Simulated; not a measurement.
# LiPt: one cell under several functionals, part 2 of 2

How much do pressure and electronic structure of LiPt hang on the functional? The cell is held and solved under LDA, PBEsol, r²SCAN. Some runs scale the volume too.

Several functionals; a database cell (COD). The steps go on from the part before.

### 9 PBEsol, PAW, volume × 1.04

input.yaml reads:

```yaml
crystal:
  lattice:
    - [2.7639000375, 0.0, 0.0]
    - [-1.3819500187, 2.393607646, 0.0]
    - [0.0, 0.0, 4.2816116405]
  atoms:
    - { symbol: Li, position: [0.0, 0.0, 0.5] }
    - { symbol: Pt, position: [0.6666666667, 0.3333333333, 0.0] }
kpoints:
  mp_grid: { grid: [17, 17, 10] }
scf:
  occupations: { method: fermi_dirac, width: 0.03 }
hamiltonian:
  xc: pbesol
  pseudopotentials: { kind: paw }
output:
  forces: true
  stress: true
  eigenvalues: true
  efg: { contact_densities: true }
```

The run is started by

```console
$ dft run input.yaml --threads 1 --pin off --max-ram 2048MiB --backend cpu --events-out ev --progress --plain --runs-dir out
```

What it wrote, cut to the lines that bear on the results:

```text
Pt: output.efg is read without spin–orbit coupling, which moves field gradients at and beside such atoms by some per cent and up to a factor of two; PAW files take it under magnetization.noncollinear and magnetization.spin_orbit
[...]
Pseudopotentials: kind: paw
Pseudopotential: Li, paw, valence charge 3, recommended cutoff 420 eV (normal)
Pseudopotential: Pt, paw, valence charge 18, recommended cutoff 420 eV (normal)
Functional definition: PBEsol
[...]
Crystal: 2 atoms, lattice volume = 28.326 Å³
Basis set: ecut = 420 eV, 561 PW (Γ), exchange–correlation on 40×40×60 points (8 copies of the dense FFT grid, shifted against one another)
Bands: 15, of which v1, the nominal top of the filled ones, is band 11 counted from 1 (10 counted from 0)
Symmetry: 12 space group operations
Space group: P-6m2 (ITA 187), of the structure as read, at distance tolerance 3.0e-5 Å
[...]
--- Forces (eV/Å), atoms counted from 1 ---
  atom   1  Li    -0.00000000     0.00000000     0.00000000
  atom   2  Pt     0.00000000    -0.00000000    -0.00000000
[...]
--- Stress (GPa, compression-positive) ---
       -7.429112      -0.000000      -0.000000
       -0.000000      -7.429112       0.000000
       -0.000000       0.000000      -3.634409
  P = ⅓ Tr σ = -6.1642 GPa (-61.642 kbar)
--- PAW observables at the nuclei: V_zz in 10²¹ V/m², potentials from the cell's mean, atoms counted from 1 ---
  atom   1  Li V_zz =    -0.242935   η = 0.0000   by run symmetry: allowed
            electrostatic potential = -177.116725 V   contact ρ = 93.248355 e/Å³
  atom   2  Pt V_zz =   +17.839997   η = 0.0000   by run symmetry: allowed
            electrostatic potential = -16116.717305 V   contact ρ = 12069428.778773 e/Å³
--- Band table (eV; the first three rows and the last of 198) ---
  k-point 0: bands = ["-84.9678", "-39.0357", "-39.0357", "-38.9864", "-31.7359", "5.2005", "8.7391", "10.0933", "10.0933", "12.3768", "12.3768", "13.5730", "20.1660", "28.9980", "29.7109"]
[...]
```

It took 8.1 s on 1 thread of Arm Neoverse V2, shared host; peak memory 0.41 GiB.

This run gives: pressure -6.16 GPa; no gap; Vzz Li1 -0.24 (η = 0.00), Pt2 17.84 (η = 0.00) (10²¹ V/m²).

### 10 r²SCAN, LAPW

input.yaml reads:

```yaml
crystal:
  lattice:
    - [2.7280011685, 0.0, 0.0]
    - [-1.3640005842, 2.3625183135, 0.0]
    - [0.0, 0.0, 4.226]
  atoms:
    - { symbol: Li, position: [0.0, 0.0, 0.5] }
    - { symbol: Pt, position: [0.6666666667, 0.3333333333, 0.0] }
kpoints:
  mp_grid: { grid: [17, 17, 10] }
  band_path:
    path:
      - [0.0, 0.0, 0.0]
      - [0.5, 0.0, 0.0]
      - [0.3333333333, 0.3333333333, 0.0]
      - [0.0, 0.0, 0.0]
      - [0.0, 0.0, 0.5]
      - [0.5, 0.0, 0.5]
      - [0.3333333333, 0.3333333333, 0.5]
      - [0.0, 0.0, 0.5]
      - [0.5, 0.0, 0.5]
    npoints: 5
scf:
  occupations: { method: fermi_dirac, width: 0.03 }
hamiltonian:
  xc: r2scan
  pseudopotentials: { kind: all_electron, lapw: { basis_error: 0.0005 } }
output:
  forces: true
  stress: true
  eigenvalues: true
```

The run is started by

```console
$ dft run input.yaml --threads 1 --pin off --max-ram 2048MiB --backend cpu --events-out ev --progress --plain --runs-dir out
```

What it wrote, cut to the lines that bear on the results:

```text
LAPW: plane waves up to 8.901 Å⁻¹, error target 5.0e-4 eV per atom; small_component_spin mean_spin; Li in spheres of 1.271 Å, 3 of its electrons in bands, Dirac shells []; Pt in spheres of 1.364 Å, 42 of its electrons in bands, Dirac shells []
[...]
Pseudopotentials: kind: all_electron
Pseudopotential: Li, LAPW, valence charge 3, Koelling and Harmon's equation, gaussian nucleus
Pseudopotential: Pt, LAPW, valence charge 42, Koelling and Harmon's equation, gaussian nucleus
Functional definition: r2SCAN
[...]
Crystal: 2 atoms, lattice volume = 27.236 Å³
Basis set: ecut = 301.8510820366416 eV, 311 PW (Γ), exchange–correlation at level 3
Bands: 27, of which v1, the nominal top of the filled ones, is band 23 counted from 1 (22 counted from 0)
Symmetry: 12 space group operations
Space group: P-6m2 (ITA 187), of the structure as read, at distance tolerance 3.0e-5 Å
[...]
the basis was enlarged: its passes take 6.1 MiB over the memory plan, 1 of 1 planned eigensolver slots
[...]
SCF iter   7: F=-501221.578003 eV  HF=-501221.578003 eV  |F-HF|=4.64e-8  |Δ(HF+E_count)|=   1.66e-6  Δρ=8.52e-6  dr2=1.36e-8  dr2_τ=1.62e-9  ethr=1.12e-9  ⟨swp⟩=3.0  Hψ=16566  notcnv=0
[...]
NSCF: frozen V_eff on 41 k-points
SCF converged after 7 iterations
Free energy (F): -501221.578003 eV
[...]
E sigma→0 (E₀):  -501221.577155 eV
Entropy (-TS):   -0.001696 eV (-0.848 meV/atom)
Fermi energy:    17.133432 eV
[...]
--- Forces (eV/Å), atoms counted from 1 ---
  atom   1  Li     0.00000000     0.00000000     0.00000000
  atom   2  Pt    -0.00000000    -0.00000000    -0.00000000
[...]
--- Stress (GPa, compression-positive) ---
        0.889527       0.000000      -0.000000
        0.000000       0.889527      -0.000000
       -0.000000      -0.000000      -0.742314
  P = ⅓ Tr σ = 0.3456 GPa (3.456 kbar)
--- Band table (eV; the first three rows and the last of 198) ---
[...]
```

Wall time 97 s (1 thread of Arm Neoverse V2, shared host); peak memory 0.7 GiB.

Result: pressure 0.35 GPa; no gap.

### 11 r²SCAN, PAW

Changes to input.yaml since step 10:

```diff
@@ -26,3 +26,3 @@
   xc: r2scan
-  pseudopotentials: { kind: all_electron, lapw: { basis_error: 0.0005 } }
+  pseudopotentials: { kind: paw }
 output:
@@ -31 +31,6 @@
   eigenvalues: true
+  efg: { contact_densities: true }
+  write_density: true
+  write_potential: true
+  elf: true
+  volumetric_format: npy
```

The run is started by

```console
$ dft run input.yaml --threads 1 --pin off --max-ram 2048MiB --backend cpu --events-out ev --progress --plain --runs-dir out
```

What it wrote, cut to the lines that bear on the results:

```text
Pt: output.efg is read without spin–orbit coupling, which moves field gradients at and beside such atoms by some per cent and up to a factor of two; PAW files take it under magnetization.noncollinear and magnetization.spin_orbit
[...]
Pseudopotentials: kind: paw
Pseudopotential: Li, paw, valence charge 3, recommended cutoff 500 eV (meta_gga)
Pseudopotential: Pt, paw, valence charge 18, recommended cutoff 500 eV (meta_gga)
Functional definition: r2SCAN
[...]
Crystal: 2 atoms, lattice volume = 27.236 Å³
Basis set: ecut = 500 eV, 687 PW (Γ), exchange–correlation on 80×80×128 points (64 copies of the dense FFT grid, shifted against one another)
Bands: 15, of which v1, the nominal top of the filled ones, is band 11 counted from 1 (10 counted from 0)
Symmetry: 12 space group operations
Space group: P-6m2 (ITA 187), of the structure as read, at distance tolerance 3.0e-5 Å
[...]
--- Forces (eV/Å), atoms counted from 1 ---
  atom   1  Li    -0.00000000     0.00000000     0.00000000
  atom   2  Pt    -0.00000000    -0.00000000    -0.00000000
[...]
--- Stress (GPa, compression-positive) ---
        0.891117       0.000000       0.000000
        0.000000       0.891117      -0.000000
        0.000000      -0.000000      -0.744510
  P = ⅓ Tr σ = 0.3459 GPa (3.459 kbar)
--- PAW observables at the nuclei: V_zz in 10²¹ V/m², potentials from the cell's mean, atoms counted from 1 ---
  atom   1  Li V_zz =    -0.266840   η = 0.0000   by run symmetry: allowed
            electrostatic potential = -178.722376 V   contact ρ = 94.369623 e/Å³
  atom   2  Pt V_zz =   +25.824901   η = 0.0000   by run symmetry: allowed
            electrostatic potential = -16117.859636 V   contact ρ = 12079285.939781 e/Å³
--- Band table (eV; the first three rows and the last of 198) ---
  k-point 0: bands = ["-86.3547", "-39.8326", "-39.8109", "-39.8109", "-33.3270", "5.3608", "9.0475", "10.5839", "10.5839", "12.9966", "12.9966", "14.2958", "21.7855", "30.6424", "31.9418"]
[...]
```

Run time: 25 s. Hardware: 1 thread of Arm Neoverse V2, shared host; peak memory 0.47 GiB.

This run gives: pressure 0.35 GPa; no gap; Vzz Li1 -0.27 (η = 0.00), Pt2 25.82 (η = 0.00) (10²¹ V/m²).

### 12 r²SCAN, LAPW, volume × 0.96

input.yaml reads:

```yaml
crystal:
  lattice:
    - [2.6911317682, 0.0, 0.0]
    - [-1.3455658841, 2.3305884762, 0.0]
    - [0.0, 0.0, 4.1688848904]
  atoms:
    - { symbol: Li, position: [0.0, 0.0, 0.5] }
    - { symbol: Pt, position: [0.6666666667, 0.3333333333, 0.0] }
kpoints:
  mp_grid: { grid: [17, 17, 10] }
scf:
  occupations: { method: fermi_dirac, width: 0.03 }
hamiltonian:
  xc: r2scan
  pseudopotentials: { kind: all_electron, lapw: { basis_error: 0.0005 } }
output:
  forces: true
  stress: true
  eigenvalues: true
```

The run is started by

```console
$ dft run input.yaml --threads 1 --pin off --max-ram 2048MiB --backend cpu --events-out ev --progress --plain --runs-dir out
```

What it wrote, cut to the lines that bear on the results:

```text
LAPW: plane waves up to 9.045 Å⁻¹, error target 5.0e-4 eV per atom; small_component_spin mean_spin; Li in spheres of 1.254 Å, 3 of its electrons in bands, Dirac shells []; Pt in spheres of 1.346 Å, 42 of its electrons in bands, Dirac shells []
[...]
Pseudopotentials: kind: all_electron
Pseudopotential: Li, LAPW, valence charge 3, Koelling and Harmon's equation, gaussian nucleus
Pseudopotential: Pt, LAPW, valence charge 42, Koelling and Harmon's equation, gaussian nucleus
Functional definition: r2SCAN
[...]
Crystal: 2 atoms, lattice volume = 26.147 Å³
Basis set: ecut = 311.71328608915115 eV, 313 PW (Γ), exchange–correlation at level 3
Bands: 27, of which v1, the nominal top of the filled ones, is band 23 counted from 1 (22 counted from 0)
Symmetry: 12 space group operations
Space group: P-6m2 (ITA 187), of the structure as read, at distance tolerance 3.0e-5 Å
[...]
the basis was enlarged: its passes take 8.3 MiB over the memory plan, 1 of 1 planned eigensolver slots
[...]
SCF iter   7: F=-501221.555732 eV  HF=-501221.555732 eV  |F-HF|=3.89e-8  |Δ(HF+E_count)|=   1.07e-6  Δρ=7.62e-6  dr2=1.08e-8  dr2_τ=3.48e-9  ethr=1.61e-9  ⟨swp⟩=3.0  Hψ=16495  notcnv=0
[...]
SCF converged after 7 iterations
Free energy (F): -501221.555732 eV
[...]
E sigma→0 (E₀):  -501221.554953 eV
Entropy (-TS):   -0.001558 eV (-0.779 meV/atom)
Fermi energy:    18.069696 eV
[...]
--- Forces (eV/Å), atoms counted from 1 ---
  atom   1  Li     0.00000000     0.00000000     0.00000000
  atom   2  Pt    -0.00000000    -0.00000000     0.00000000
[...]
--- Stress (GPa, compression-positive) ---
        8.177563       0.000000      -0.000000
        0.000000       8.177563      -0.000000
       -0.000000      -0.000000       3.014348
  P = ⅓ Tr σ = 6.4565 GPa (64.565 kbar)
--- Band table (eV; the first three rows and the last of 198) ---
[...]
```

Run time: 96 s. Hardware: 1 thread of Arm Neoverse V2, shared host; peak memory 0.72 GiB.

In short: pressure 6.46 GPa; no gap.

### 13 r²SCAN, PAW, volume × 0.96

Changes to input.yaml since step 12:

```diff
@@ -14,3 +14,3 @@
   xc: r2scan
-  pseudopotentials: { kind: all_electron, lapw: { basis_error: 0.0005 } }
+  pseudopotentials: { kind: paw }
 output:
@@ -19 +19,6 @@
   eigenvalues: true
+  efg: { contact_densities: true }
+  write_density: true
+  write_potential: true
+  elf: true
+  volumetric_format: npy
```

The run is started by

```console
$ dft run input.yaml --threads 1 --pin off --max-ram 2048MiB --backend cpu --events-out ev --progress --plain --runs-dir out
```

What it wrote, cut to the lines that bear on the results:

```text
Pt: output.efg is read without spin–orbit coupling, which moves field gradients at and beside such atoms by some per cent and up to a factor of two; PAW files take it under magnetization.noncollinear and magnetization.spin_orbit
[...]
Pseudopotentials: kind: paw
Pseudopotential: Li, paw, valence charge 3, recommended cutoff 500 eV (meta_gga)
Pseudopotential: Pt, paw, valence charge 18, recommended cutoff 500 eV (meta_gga)
Functional definition: r2SCAN
[...]
Crystal: 2 atoms, lattice volume = 26.147 Å³
Basis set: ecut = 500 eV, 651 PW (Γ), exchange–correlation on 80×80×128 points (64 copies of the dense FFT grid, shifted against one another)
Bands: 15, of which v1, the nominal top of the filled ones, is band 11 counted from 1 (10 counted from 0)
Symmetry: 12 space group operations
Space group: P-6m2 (ITA 187), of the structure as read, at distance tolerance 3.0e-5 Å
[...]
--- Forces (eV/Å), atoms counted from 1 ---
  atom   1  Li     0.00000000     0.00000000     0.00000000
  atom   2  Pt    -0.00000000    -0.00000000     0.00000000
[...]
--- Stress (GPa, compression-positive) ---
        8.176013       0.000000      -0.000000
        0.000000       8.176013      -0.000000
       -0.000000      -0.000000       3.005550
  P = ⅓ Tr σ = 6.4525 GPa (64.525 kbar)
--- PAW observables at the nuclei: V_zz in 10²¹ V/m², potentials from the cell's mean, atoms counted from 1 ---
  atom   1  Li V_zz =    -0.268687   η = 0.0000   by run symmetry: allowed
            electrostatic potential = -179.691963 V   contact ρ = 94.420318 e/Å³
  atom   2  Pt V_zz =   +29.168694   η = 0.0000   by run symmetry: allowed
            electrostatic potential = -16118.700714 V   contact ρ = 12079307.007996 e/Å³
--- Band table (eV; the first three rows and the last of 198) ---
  k-point 0: bands = ["-85.6974", "-39.1767", "-39.1261", "-39.1261", "-32.5306", "5.8277", "9.5901", "11.1784", "11.1784", "13.7651", "13.7651", "14.9938", "22.8729", "31.4625", "33.1147"]
[...]
```

Wall time 24 s (1 thread of Arm Neoverse V2, shared host); peak memory 0.46 GiB.

This run gives: pressure 6.45 GPa; no gap; Vzz Li1 -0.27 (η = 0.00), Pt2 29.17 (η = 0.00) (10²¹ V/m²).

### 14 Functionals side by side

| run | pressure (GPa) | Vzz Li1 (10²¹ V/m²) | Vzz Pt2 (10²¹ V/m²) | SCF cycles, all passes |
| --- | --- | --- | --- | --- |
| LDA, LAPW | -5.34 | – | – | 7 |
| LDA, PAW | -5.36 | -0.25 | 19.95 | 6 |
| LDA, LAPW, volume × 0.96 | 0.20 | – | – | 7 |
| LDA, PAW, volume × 0.96 | 0.18 | -0.26 | 23.03 | 6 |
| PBEsol, LAPW | -1.63 | – | – | 7 |
| PBEsol, PAW | -1.60 | -0.24 | 20.63 | 6 |
| PBEsol, LAPW, volume × 1.04 | -6.19 | – | – | 7 |
| PBEsol, PAW, volume × 1.04 | -6.16 | -0.24 | 17.84 | 6 |
| r²SCAN, LAPW | 0.35 | – | – | 7 |
| r²SCAN, PAW | 0.35 | -0.27 | 25.82 | 7 |
| r²SCAN, LAPW, volume × 0.96 | 6.46 | – | – | 7 |
| r²SCAN, PAW, volume × 0.96 | 6.45 | -0.27 | 29.17 | 7 |

### 15 What came out

This closing draws on all 2 parts.

| quantity | value |
| --- | --- |
| pressure, LDA (LAPW) | -5.34 GPa |
| pressure, PBEsol (LAPW) | -1.63 GPa |
| pressure, r²SCAN (LAPW) | 0.35 GPa |
| pressure, LDA, LAPW, volume × 0.96 | 0.20 GPa |
| pressure, PBEsol, LAPW, volume × 1.04 | -6.19 GPa |
| pressure, r²SCAN, LAPW, volume × 0.96 | 6.46 GPa |

In words: At the same cell the pressure rises in the order LDA (-5.3 GPa) < PBEsol (-1.6 GPa) < r²SCAN (0.3 GPa) (LAPW): the lower it is, the smaller the cell that the functional wants. A straight line through the two LDA volumes puts zero pressure near 13.09 Å³/atom. A straight line through the two PBEsol volumes puts zero pressure near 13.42 Å³/atom. A straight line through the two r²SCAN volumes puts zero pressure near 13.65 Å³/atom. Over the pairs set side by side here (LDA, LDA, PBEsol, PBEsol, r²SCAN, r²SCAN), PAW stays within 0.03 GPa of LAPW. Spin-orbit coupling is left out, though the cell holds Pt; in elements this heavy it can shift bands and gaps by tenths of an eV.
